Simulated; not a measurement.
# Lu2SiO5: relaxation and properties, part 3 of 3

This session takes Lu2SiO5 and sets out to relax cell and atoms and compute bands, density of states and charges.

DFT PBEsol, scalar-relativistic, plane waves, PAW. Earlier steps stand in the parts before.

## (4) Bands, states and charges

File input.yaml:

```yaml
crystal:
  lattice:
    - [7.1271619913, -3.3111528047, 0.0126461362]
    - [7.1271619913, 3.3111528047, 0.0126461362]
    - [-5.4419092999, 0.0, 8.6057472006]
  atoms:
    - { symbol: Lu, position: [0.9835485493, 0.7359917614, 0.6634027945] }
    - { symbol: Lu, position: [0.2640082386, 0.0164514507, 0.8365972055] }
    - { symbol: Lu, position: [0.0164514507, 0.2640082386, 0.3365972055] }
    - { symbol: Lu, position: [0.7359917614, 0.9835485493, 0.1634027945] }
    - { symbol: Lu, position: [0.720430541, 0.206862467, 0.5339371408] }
    - { symbol: Lu, position: [0.793137533, 0.279569459, 0.9660628592] }
    - { symbol: Lu, position: [0.279569459, 0.793137533, 0.4660628592] }
    - { symbol: Lu, position: [0.206862467, 0.720430541, 0.0339371408] }
    - { symbol: Si, position: [0.7751650597, 0.590361161, 0.8069359686] }
    - { symbol: Si, position: [0.409638839, 0.2248349403, 0.6930640314] }
    - { symbol: Si, position: [0.2248349403, 0.409638839, 0.1930640314] }
    - { symbol: Si, position: [0.590361161, 0.7751650597, 0.3069359686] }
    - { symbol: O, position: [0.9501016578, 0.6484580931, 0.8238696941] }
    - { symbol: O, position: [0.3515419069, 0.0498983422, 0.6761303059] }
    - { symbol: O, position: [0.0498983422, 0.3515419069, 0.1761303059] }
    - { symbol: O, position: [0.6484580931, 0.9501016578, 0.3238696941] }
    - { symbol: O, position: [0.6712554009, 0.0899343162, 0.6763252529] }
    - { symbol: O, position: [0.9100656838, 0.3287445991, 0.8236747471] }
    - { symbol: O, position: [0.3287445991, 0.9100656838, 0.3236747471] }
    - { symbol: O, position: [0.0899343162, 0.6712554009, 0.1763252529] }
    - { symbol: O, position: [0.2258003964, 0.3697438717, 0.5614638255] }
    - { symbol: O, position: [0.6302561283, 0.7741996036, 0.9385361745] }
    - { symbol: O, position: [0.7741996036, 0.6302561283, 0.4385361745] }
    - { symbol: O, position: [0.3697438717, 0.2258003964, 0.0614638255] }
    - { symbol: O, position: [0.0793132998, 0.8849552514, 0.6020626408] }
    - { symbol: O, position: [0.1150447486, 0.9206867002, 0.8979373592] }
    - { symbol: O, position: [0.9206867002, 0.1150447486, 0.3979373592] }
    - { symbol: O, position: [0.8849552514, 0.0793132998, 0.1020626408] }
    - { symbol: O, position: [0.4044975142, 0.4185351827, 0.3642280063] }
    - { symbol: O, position: [0.5814648173, 0.5955024858, 0.1357719937] }
    - { symbol: O, position: [0.5955024858, 0.5814648173, 0.6357719937] }
    - { symbol: O, position: [0.4185351827, 0.4044975142, 0.8642280063] }
basis:
  ecutwfc: 420
kpoints:
  mp_grid: { grid: [4, 4, 4] }
  band_path:
    path:
      - [[0.0, 0.0, 0.0], [-0.32536692, 0.32536692, 0.0]]
      - [[-0.67463308, -0.32536692, 0.0], [-0.5, -0.5, 0.0], [0.0, 0.0, 0.0], [-0.5, -0.5, 0.5], [-0.73086613, -0.26913387, 0.5]]
      - [[-0.26913387, 0.26913387, 0.5], [0.0, 0.0, 0.5], [0.0, 0.0, 0.0]]
      - [[-0.5, 0.0, 0.5], [0.0, 0.0, 0.0], [-0.5, 0.0, 0.0]]
    npoints: 10
hamiltonian:
  xc: pbesol
scf:
  occupations: { method: gaussian, width: 0.02 }
  n_extra_bands: 80
output:
  forces: true
  stress: true
  eigenvalues: true
  populations: true
  dos: { projected: true, de: 0.02, nscf_kmesh: { grid: [6, 6, 6] } }
  bader: false
  write_density: true
  write_potential: true
  elf: true
  volumetric_format: npy
```

Command:

```sh
dft run input.yaml --threads 8 --pin off --max-ram 22528MiB --backend cpu --events-out ev --progress --plain --runs-dir out
```

Output:

```text
Warning: RAYON_NUM_THREADS=8 ignored (pool sized by the plan → 8); use --threads N
Lu: projections on atomic orbitals take those of the free atom [Kr 4d10] 4f14 5s2 5p6 5d1 6s2, of charge +0.00 (hamiltonian.pseudopotentials.projection_atoms); the dataset's partial waves leave at most 5.1e-5 of an orbital's norm unspanned inside its sphere
scf.n_extra_bands = 80 over 168 filled bands (N_el = 336.0): the run solves 248 bands
Engine: dft, x86_64-unknown-linux-gnu
Pseudopotentials: kind: paw
Pseudopotential: Lu, paw, valence charge 25, recommended cutoff 420 eV (normal), Lu.paw
Pseudopotential: Si, paw, valence charge 4, recommended cutoff 420 eV (normal), Si.paw
Pseudopotential: O, paw, valence charge 6, recommended cutoff 420 eV (normal), O.paw
Functional definition: PBEsol
  exchange = pbesol_x
  correlation = pbesol_c
Crystal: 32 atoms, lattice volume = 406.632 Å³
Basis set: ecut = 420 eV, 7917 PW (Γ), exchange–correlation on 108×108×144 points (8 copies of the dense FFT grid, shifted against one another)
Bands: 248, of which v1, the nominal top of the filled ones, is band 168 counted from 1 (167 counted from 0)
Symmetry: 4 space group operations
Space group: C2/c (ITA 15), of the structure as read, at distance tolerance 7.4e-5 Å
k-points: 24 of 64
Non-local potential: Lu, projectors of the file, l = 0: 3, l = 1: 2, l = 2: 2, l = 3: 3
Non-local potential: Si, projectors of the file, l = 0: 2, l = 1: 2, l = 2: 2
Non-local potential: O, projectors of the file, l = 0: 2, l = 1: 2, l = 2: 1
PAW form: soft (Blöchl's): semilocal exchange-correlation on the pseudo side does not see the compensation charge
PAW frozen core: Lu, regenerated for the run's functional, and the local potential with it (the file was generated under x = pbe(κ = 0.804, μ = 0.2195149727645171), c = pbe(β = 0.06672455060314922))
PAW frozen core: Si, regenerated for the run's functional, and the local potential with it (the file was generated under x = pbe(κ = 0.804, μ = 0.2195149727645171), c = pbe(β = 0.06672455060314922))
PAW frozen core: O, regenerated for the run's functional, and the local potential with it (the file was generated under x = pbe(κ = 0.804, μ = 0.2195149727645171), c = pbe(β = 0.06672455060314922))
PAW one-centre angular grid: Lu, 590 points (default); XC on 64 Gauss nodes
PAW one-centre angular grid: Si, 110 points (default); XC on 64 Gauss nodes
PAW one-centre angular grid: O, 110 points (default); XC on 64 Gauss nodes
Initial density: superposition of atomic densities (neutral atoms: chi_scale 0, normalization atom), corrected by the library's trained network
Initial wavefunctions: pseudopotential atomic-orbital guess
Functional: x = pbesol(κ = 0.804, μ = 0.12345679012345678), c = pbesol(β = 0.046)
SCF iter   1: F=—  HF=-130652.323939 eV  |F-HF|=—  |Δ(HF+E_count)|=         —  Δρ=1.48e-2  dr2=7.13e-1  ethr=1.77e-3  ⟨swp⟩=7.0  Hψ=31790  notcnv=0  defer=223
preconditioner: auto → Resta (q_TF=auto, 2.643 Å⁻¹)  ε∞=4.6  [insulator: Δε(μ)=4.273 eV  Ē_g=17.273 eV  σ=0.020 eV  W_gap=1.00  n_scr=122 (ndim 8)  ℏωp=32.9 eV  f_vac=0.109  D(μ)=0.00/eV (n_scr^D=0)  ε∞_Penn≈4.6]
SCF iter   2: F=—  HF=-130652.140707 eV  |F-HF|=—  |Δ(HF+E_count)|=   1.83e-1  Δρ=2.69e-3  dr2=1.33e-2  ethr=2.12e-4  ⟨swp⟩=3.0  Hψ=11125  notcnv=0  defer=1796
SCF iter   3: F=—  HF=-130652.139721 eV  |F-HF|=—  |Δ(HF+E_count)|=   9.87e-4  Δρ=1.32e-3  dr2=4.66e-3  ethr=3.95e-6  ⟨swp⟩=3.1  Hψ=10734  notcnv=0  defer=1796
SCF iter   4: F=—  HF=-130652.140749 eV  |F-HF|=—  |Δ(HF+E_count)|=   1.03e-3  Δρ=9.51e-4  dr2=3.01e-3  ethr=1.39e-6  ⟨swp⟩=2.0  Hψ=7132  notcnv=0  defer=1796
SCF iter   5: F=—  HF=-130652.140048 eV  |F-HF|=—  |Δ(HF+E_count)|=   7.01e-4  Δρ=2.69e-4  dr2=2.83e-4  ethr=8.95e-7  ⟨swp⟩=2.4  Hψ=8673  notcnv=0  defer=1796
SCF iter   6: F=—  HF=-130652.140080 eV  |F-HF|=—  |Δ(HF+E_count)|=   3.15e-5  Δρ=9.50e-5  dr2=3.42e-5  ethr=8.41e-8  ⟨swp⟩=2.0  Hψ=8178  notcnv=0  defer=1796
SCF iter   7: F=—  HF=-130652.140075 eV  |F-HF|=—  |Δ(HF+E_count)|=   4.42e-6  Δρ=5.08e-5  dr2=8.47e-6  ethr=1.02e-8  ⟨swp⟩=2.8  Hψ=10495  notcnv=0  defer=1796
SCF iter   8: F=—  HF=-130652.140076 eV  |F-HF|=—  |Δ(HF+E_count)|=   5.87e-7  Δρ=1.05e-5  dr2=6.91e-7  ethr=2.52e-9  ⟨swp⟩=2.0  Hψ=7749  notcnv=0  defer=1796
SCF iter   9: F=—  HF=-130652.140077 eV  |F-HF|=—  |Δ(HF+E_count)|=   9.55e-7  Δρ=8.87e-6  dr2=2.85e-7  ethr=2.98e-11  ⟨swp⟩=21.2  Hψ=79548  notcnv=0
SCF iter  10: F=—  HF=-130652.140077 eV  |F-HF|=—  |Δ(HF+E_count)|=   3.46e-8  Δρ=4.89e-6  dr2=9.58e-8  ethr=2.98e-11  ⟨swp⟩=10.0  Hψ=50106  notcnv=0
SCF iter  11: F=-130652.140077 eV  HF=-130652.140077 eV  |F-HF|=2.21e-9  |Δ(HF+E_count)|=   6.60e-8  Δρ=1.79e-6  dr2=1.40e-8  ethr=2.85e-11  ⟨swp⟩=12.9  Hψ=54406  notcnv=0
SCF 1 converged in 11 iterations: F = -130652.140077 eV  dr2 = 1.40e-8
NSCF: frozen V_eff on 94 k-points
NSCF: frozen V_eff on 68 k-points
SCF converged after 11 iterations
Free energy (F): -130652.140077 eV
Harris-Foulkes:  -130652.140077 eV  (|F-HF|=2.21e-9)
Internal energy: -130652.140077 eV  (E = F + TS)
E sigma→0 (E₀):  -130652.140077 eV
Fermi energy:    11.574011 eV
--- Per-component energies (eV) ---
  E_band       = -30.659504
  E_kinetic    = 7074.420667
  E_local      = -66083.924862  (includes V_loc(G=0)·N_el)
  E_nonlocal   = 5727.606758
  E_hartree    = 27667.679318
  E_xc         = -3430.680534
  E_vxc        = -4147.725216  (∫ρ·V_xc dr)
  E_paw        = -63095.043951  (= ΣΔE_a)
  E_vpaw       = 2063.542597  (= ΣTr[D̂ρ^β])
  E_aug_tail   = 0.049906  (compensation charges beyond the density's cutoff)
  E_ewald      = -38522.616720
  E_core_change = 10.369342  (= ΣΔE_core)
  E_smearing   = -0.000000  (= −TS)
  E_closure    = 0.000000  (closes the sum)
  Σ components = -130652.140077   (vs F -130652.140077, Δ=0.00e0)
--- Forces (eV/Å), atoms counted from 1 ---
  atom   1  Lu     0.00476248     0.00009211     0.00143242
  atom   2  Lu    -0.00476248     0.00009211    -0.00143242
  atom   3  Lu    -0.00476248    -0.00009211    -0.00143242
  atom   4  Lu     0.00476248    -0.00009211     0.00143242
  atom   5  Lu     0.00088228    -0.00206891    -0.00152650
  atom   6  Lu    -0.00088228    -0.00206891     0.00152650
  atom   7  Lu    -0.00088228     0.00206891     0.00152650
  atom   8  Lu     0.00088228     0.00206891    -0.00152650
  atom   9  Si    -0.00071323     0.00054012     0.00014314
  atom  10  Si     0.00071323     0.00054012    -0.00014314
  atom  11  Si     0.00071323    -0.00054012    -0.00014314
  atom  12  Si    -0.00071323    -0.00054012     0.00014314
  atom  13  O     -0.00020673    -0.00080931     0.00014079
  atom  14  O      0.00020673    -0.00080931    -0.00014079
  atom  15  O      0.00020673     0.00080931    -0.00014079
  atom  16  O     -0.00020673     0.00080931     0.00014079
  atom  17  O      0.00029868    -0.00007690     0.00095314
  atom  18  O     -0.00029868    -0.00007690    -0.00095314
  atom  19  O     -0.00029868     0.00007690    -0.00095314
  atom  20  O      0.00029868     0.00007690     0.00095314
  atom  21  O     -0.00022273    -0.00062391     0.00052705
  atom  22  O      0.00022273    -0.00062391    -0.00052705
  atom  23  O      0.00022273     0.00062391    -0.00052705
  atom  24  O     -0.00022273     0.00062391     0.00052705
  atom  25  O      0.00017947     0.00049143     0.00049877
  atom  26  O     -0.00017947     0.00049143    -0.00049877
  atom  27  O     -0.00017947    -0.00049143    -0.00049877
  atom  28  O      0.00017947    -0.00049143     0.00049877
  atom  29  O     -0.00086383    -0.00103941    -0.00199147
  atom  30  O      0.00086383    -0.00103941     0.00199147
  atom  31  O      0.00086383     0.00103941     0.00199147
  atom  32  O     -0.00086383     0.00103941    -0.00199147
  max |Σ_I F_I| component: 8.67e-19 eV/Å
--- Stress (GPa, compression-positive) ---
       -0.007957       0.000000       0.000231
        0.000000      -0.007273       0.000000
        0.000231       0.000000      -0.013440
  P = ⅓ Tr σ = -0.0096 GPa (-0.096 kbar)
--- Band table (eV; the first three rows and the last of 24) ---
  k-point 0: bands = ["-43.8083", "-43.8068", "-43.8010", "-43.8003", "-43.6464", "-43.6422", "-43.6392", "-43.6342", "-14.9915", "-14.9721", "-14.9055", "-14.9034", "-14.8558", "-14.8399", "-14.8038", "-14.7786", "-14.7359", "-14.7046", "-14.6769", "-14.6618", "-14.6034", "-14.5951", "-14.5940", "-14.5734", "-14.5054", "-14.5040", "-14.4583", "-14.4425", "-14.4268", "-14.4160", "-14.3803", "-14.3200", "-9.1822", "-8.7756", "-8.7491", "-8.7456", "-7.5885", "-7.5401", "-7.4513", "-7.4407", "-7.3967", "-7.3617", "-7.3194", "-7.3176", "-7.3155", "-7.2078", "-7.1548", "-7.1415", "-6.0747", "-6.0012", "-5.9683", "-5.8762", "2.8342", "3.1576", "3.2938", "3.4655", "4.4760", "4.5061", "4.6100", "4.7040", "4.8495", "4.8747", "4.8756", "5.0976", "5.1022", "5.2178", "5.5009", "5.7133", "5.8022", "6.0295", "6.0809", "6.1415", "6.1586", "6.4097", "6.4157", "6.4701", "6.5472", "6.5823", "6.6684", "6.7128", "6.8437", "6.8441", "6.8840", "6.9376", "6.9391", "7.0064", "7.0613", "7.0893", "7.0966", "7.1557", "7.1787", "7.1795", "7.1842", "7.2211", "7.2365", "7.2693", "7.2754", "7.2967", "7.3054", "7.3196", "7.3816", "7.3957", "7.4315", "7.4398", "7.4595", "7.4711", "7.4942", "7.5269", "7.5305", "7.5441", "7.5632", "7.5633", "7.5787", "7.5795", "7.5850", "7.6154", "7.6305", "7.6313", "7.6410", "7.6446", "7.6531", "7.6628", "7.6707", "7.6809", "7.6907", "7.6914", "7.7058", "7.7075", "7.7150", "7.7190", "7.7267", "7.7409", "7.7472", "7.7732", "7.7814", "7.7878", "7.8141", "7.8269", "7.8343", "7.8403", "7.8776", "7.9179", "7.9667", "7.9802", "8.0012", "8.0197", "8.0649", "8.1203", "8.1557", "8.2325", "8.2517", "8.3691", "8.4395", "8.4659", "8.4680", "8.5997", "8.6882", "8.6896", "8.7291", "8.7310", "8.8045", "8.8476", "8.8888", "8.9934", "8.9953", "9.0849", "9.1041", "9.3815", "13.7665", "14.9118", "15.2722", "15.3405", "15.3703", "15.6791", "15.7330", "15.8826", "15.9519", "16.0636", "16.1820", "16.4775", "16.5207", "16.5484", "16.5857", "16.6304", "16.7086", "16.7271", "16.8786", "16.9120", "17.1087", "17.2125", "17.3088", "17.3450", "17.4536", "17.5871", "17.5994", "17.6981", "17.7289", "17.8046", "18.0193", "18.3916", "18.4119", "18.5332", "18.6131", "19.0245", "19.1117", "19.1186", "19.1801", "19.2602", "19.3540", "19.3831", "19.3909", "19.6682", "19.7527", "20.1117", "20.1870", "20.2874", "20.4061", "20.4138", "20.4600", "20.5755", "20.6700", "20.7691", "20.8650", "20.8873", "21.2065", "21.2792", "21.4179", "21.5253", "21.7621", "21.7676", "21.8298", "21.8331", "21.9543", "22.3460", "22.5268", "22.6154", "22.6182", "22.7387", "23.1976", "23.2135", "23.6081", "23.8176", "23.8258", "24.0881", "24.1106", "24.4813", "24.5386", "24.5421"]
[... 3 lines left out ...]
--- Löwdin populations: 32 sites ---
  site symbol       q [e]
     0     Lu     23.9239
     1     Lu     23.9239
     2     Lu     23.9239
     3     Lu     23.9239
     4     Lu     23.9048
     5     Lu     23.9048
     6     Lu     23.9048
     7     Lu     23.9048
     8     Si      2.3792
     9     Si      2.3792
    10     Si      2.3792
    11     Si      2.3792
    12      O      6.7080
    13      O      6.7080
    14      O      6.7080
    15      O      6.7080
    16      O      6.6997
    17      O      6.6997
    18      O      6.6997
    19      O      6.6997
    20      O      6.7080
    21      O      6.7080
    22      O      6.7080
    23      O      6.7080
    24      O      6.6115
    25      O      6.6115
    26      O      6.6115
    27      O      6.6115
    28      O      6.7060
    29      O      6.7060
    30      O      6.7060
    31      O      6.7060
  spilling = 0.004271 (of n_electrons = 336.000000)
```

It took 2.6 min on 8 threads of Intel Xeon Platinum 8259CL at 2.50GHz (Skylake/Cascade Lake), shared host; peak memory 7.5 GiB.

Per atom:

```csv
atom,Löwdin electrons
Lu1,23.92
Lu2,23.92
Lu3,23.92
Lu4,23.92
Lu5,23.90
Lu6,23.90
Lu7,23.90
Lu8,23.90
Si9,2.38
Si10,2.38
Si11,2.38
Si12,2.38
O13,6.71
O14,6.71
O15,6.71
O16,6.71
O17,6.70
O18,6.70
O19,6.70
O20,6.70
O21,6.71
O22,6.71
O23,6.71
O24,6.71
O25,6.61
O26,6.61
O27,6.61
O28,6.61
O29,6.71
O30,6.71
O31,6.71
O32,6.71
```

The Löwdin counts miss 1.43 of the 336 electrons, which the atomic orbitals do not span, so they are no charges.

bands.tsv at the labelled points (eV, zero at the valence-band top; the bands nearest the gap):

```tsv
point	band 165	band 166	band 167	band 168	band 169	band 170	band 171	band 172
Γ	-0.39	-0.30	-0.28	0.00	4.39	5.53	5.89	5.96
C	-0.39	-0.34	-0.31	-0.03	5.51	5.68	6.03	6.07
C2	-0.39	-0.34	-0.31	-0.03	5.51	5.68	6.03	6.07
Y2	-0.43	-0.40	-0.33	-0.01	5.39	5.57	5.94	6.05
Γ	-0.39	-0.30	-0.28	0.00	4.39	5.53	5.89	5.96
M2	-0.40	-0.40	-0.22	-0.22	5.55	5.55	5.73	5.73
D	-0.39	-0.39	-0.25	-0.25	5.71	5.71	6.05	6.05
D2	-0.39	-0.39	-0.25	-0.25	5.71	5.71	6.05	6.05
A	-0.30	-0.30	-0.27	-0.27	5.22	5.22	5.77	5.77
Γ	-0.39	-0.30	-0.28	0.00	4.39	5.53	5.89	5.96
L2	-0.40	-0.34	-0.27	-0.23	5.64	5.74	5.95	5.96
Γ	-0.39	-0.30	-0.28	0.00	4.39	5.53	5.89	5.96
V2	-0.37	-0.34	-0.33	-0.03	5.45	5.84	6.00	6.10
```

Highest filled and lowest empty level along the path:

```
distance (1/Å)  highest filled (eV)  lowest empty (eV)
          0.00                 0.00               4.39
          0.25                -0.01               4.84
          0.49                -0.03               5.41
          0.65                -0.02               5.53
          0.78                -0.02               5.45
          0.92                -0.01               5.39
          1.11                -0.02               5.19
          1.31                -0.01               4.58
          1.51                -0.01               4.40
          1.69                -0.11               4.77
          1.87                -0.20               5.41
          2.05                -0.21               5.62
          2.23                -0.23               5.75
          2.36                -0.25               5.71
          2.56                -0.21               5.56
          2.77                -0.25               5.27
          2.94                -0.20               4.99
          3.09                -0.06               4.56
          3.23                 0.00               4.39
          3.40                -0.15               5.36
          3.63                -0.04               4.62
          3.86                 0.00               4.41
          4.07                -0.01               4.92
          4.29                -0.02               5.43
```

States per cell in windows of 1 eV, from dos.tsv and pdos.tsv (zero at the valence-band top):

```csv
from,to,total,Lu 5d,Lu 4f,O 2p
-6,-5,2.09,0.11,0.02,1.34
-5,-4,20.37,1.87,0.35,14.62
-4,-3,14.47,1.39,0.69,10.81
-3,-2,54.72,3.41,21.05,28.79
-2,-1,102.32,1.58,83.37,16.33
-1,0,31.68,1.07,6.29,23.49
0,1,0.32,0.02,0.05,0.25
1,2,0.00,0.00,0.00,0.00
2,3,0.00,0.00,0.00,0.00
3,4,0.00,0.00,0.00,0.00
4,5,0.32,0.05,0.00,0.02
5,6,6.87,4.52,0.01,0.63
6,7,18.82,13.05,0.01,2.07
7,8,23.38,16.36,0.01,2.17
8,9,14.82,8.89,0.01,1.19
9,10,17.06,7.74,0.01,1.91
```

Below -6 eV lie 110 or so more states.

Density in a lattice plane of the grid's cell (edges 7.86 and 10.18 Å, at 0.207 of the third edge), which holds Lu and Si and O.

Values in e/Å³, 12 rows by 10 columns:
```
 0.15  0.16  0.23  0.15  0.04  0.05  0.09  0.55  9.30  1.11
 0.95  0.37  0.15  0.06  0.09  0.24  0.18  0.22  0.22  0.28
 0.39  0.08  0.12  0.38  0.34  0.32  0.62  0.41  0.11  0.46
 0.04  0.05  0.28  0.53  0.10  0.63  1.10  0.25  0.21  0.13
 0.04  0.04  0.11  0.40  0.35  0.16  0.23  7.49  7.01  0.14
 0.20  0.06  0.16  0.33  0.09  0.04  1.49 26.12  1.68  0.43
 0.42  1.36  0.26  0.06  0.03  0.08  0.33  0.34  0.84  2.24
10.87 10.46  0.16  0.03  0.05  0.15  0.10  0.12  0.48  0.40
 2.61  0.37  0.14  0.07  0.09  0.10  0.08  0.08  0.10  0.41
 0.15  0.50  0.33  0.14  0.39  0.31  0.12  0.10  0.50  0.49
 0.18  0.26  0.12  0.92  6.10  0.59  0.05  0.21  0.76  0.32
 0.17  0.05  0.15  1.70  1.19  0.07  0.03  0.14  2.82  4.44
```
Columns run along the first of these edges and rows up along the second, over one cell in 10 and 12 even steps from the bottom left corner. Atoms in the plane (fractional): Lu at (0.72, 0.53), Si at (0.41, 0.69), O at (0.37, 0.06).

ELF in the same plane.

Ten even steps from '0' (0.01) to '9' (0.87):
```
000014651000049993
220000000131069840
841100001441013115
940002213421210168
720156531147850278
100478621589840023
001565201688312100
000112542241489710
200025741004999602
610036620018998267
501012200015851899
278400000000017996
999500000110048862
997100000110024316
751231000000000015
015762112100004531
158841477510058872
167414889820278840
011028759710354232
000049997100005996
```
Columns run along the first of these edges and rows up along the second, over one cell in 18 and 20 even steps from the bottom left corner. Atoms in the plane (fractional): Lu at (0.72, 0.53), Si at (0.41, 0.69), O at (0.37, 0.06).

Both are smooth fields of the valence electrons: close to the nuclei they are not physical.

Outside the cores ELF peaks at 0.86 in the shell around O, 0.6 Å from O; 0.86 beside O, off the lines to its neighbours, 0.6 Å from O; 0.85 on the O–Si line, 0.7 Å from O.

## (5) Summary of results

What follows sums up all 3 parts. Changes of volume or cell count from the first structure of part 1.

```
                   quantity                                                                         value
relaxed cell (conventional)  a = 14.254 Å, b = 6.622 Å, c = 10.182 Å, α = 90.00°, β = 122.21°, γ = 90.00°
       space group (0.01 Å)                                                                 C2/c (No. 15)
                     volume                                                                 12.71 Å³/atom
                        gap                                                   4.39 eV, direct on the path
```

The relaxed volume is 1.2 % smaller than at the start. The start is a reported cell, which holds thermal expansion that this zero-temperature run lacks. The gap is 4.39 eV, with the valence top at Γ and the conduction bottom at Γ on the path. Of the projected weight, the top eV of the valence band is O 2p (75 %), and the lowest eV of the conduction band Lu 6s (42 %) and Lu 5d (30 %). These runs have no spin-orbit coupling; with Lu it would split and shift bands.

These are semilocal Kohn-Sham gaps, which aren't the measured quantity. Such gaps usually fall short of the measured ones.
